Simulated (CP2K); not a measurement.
Runs of CP2K 2026.2 on Si. The structure is cubic, space group Fd-3m (No. 227). Conventional cell: a = 5.444 Å, b = 5.444 Å, c = 5.444 Å, α = 90.00°, β = 90.00°, γ = 90.00°. Si (site symmetry -43m) is surrounded by 4 Si at 2.36 Å. 

```csv
potentials or basis,quickstep method,MIXING ALPHA,basis sets,potentials,ADDED_MOS,gap on the mesh (eV),pressure (GPa)
POTENTIAL_UZH Si GTH-PBE-q4; DZVP-MOLOPT-PBE-GTH basis,GPW,0.4,Si DZVP-MOLOPT-PBE-GTH-q4,Si GTH-PBE-q4 of POTENTIAL_UZH,[10],0.73,1.1
all electrons (GAPW); pob-TZVP-rev2 basis,GAPW,0.2,Si pob-TZVP-rev2,Si ALL,[10],0.82,3.2
GTH_POTENTIALS Si GTH-PBE-q4; DZVP-MOLOPT-SR-GTH basis,GPW,0.4,Si DZVP-MOLOPT-SR-GTH-q4,Si GTH-PBE-q4 of GTH_POTENTIALS,[10],0.69,(b)
GTH_POTENTIALS Si GTH-PBE-q4; SZV-MOLOPT-SR-GTH basis,GPW,0.4,Si SZV-MOLOPT-SR-GTH-q4,Si GTH-PBE-q4 of GTH_POTENTIALS,[4],2.66,5.5
POTENTIAL_UZH Si GTH-PBE-q4; TZV2P-MOLOPT-PBE-GTH basis,GPW,0.4,Si TZV2P-MOLOPT-PBE-GTH-q4,Si GTH-PBE-q4 of POTENTIAL_UZH,[10],0.69,(c)
POTENTIAL_UZH Si GTH-PBE-q4; TZVP-MOLOPT-PBE-GTH basis,GPW,0.4,Si TZVP-MOLOPT-PBE-GTH-q4,Si GTH-PBE-q4 of POTENTIAL_UZH,[10],(a),1.2
POTENTIAL_UZH Si GTH-PBE-q4; ccGRB-D basis,GPW,0.4,Si ccGRB-D-q4,Si GTH-PBE-q4 of POTENTIAL_UZH,[10],0.87,3.6
all electrons (GAPW); pob-DZVP-rev2 basis,GAPW,0.2,Si pob-DZVP-rev2,Si ALL,[10],0.82,2.2
```

Alike in all rows: task band structure; level PBE; no spin polarisation; cell as given; k mesh 8 × 8 × 8; smearing fermi-dirac 0.05 eV.

Question: Fill in the values left out.

Answer: (a) 0.72; (b) 1.0; (c) 0.8.

Caveats: the basis of atomic orbitals isn't converged, which shifts pressures, moduli and gaps; a minimal basis gives rough bond lengths, pressures and levels (some runs).

A k mesh can miss the band edges.

The runs don't all hold the same shells in valence.

Time and hardware: 8 timed runs behind this (PBE band structure; inputs of 2 atoms) took 4.7 to 42 s of wall time each (median 14 s), on one thread of AMD EPYC 9R45 (Zen 5). Launch command: `OMP_NUM_THREADS=1 cp2k.psmp -i si_bands.inp -o si_bands.out`. The hosts were shared with other jobs.
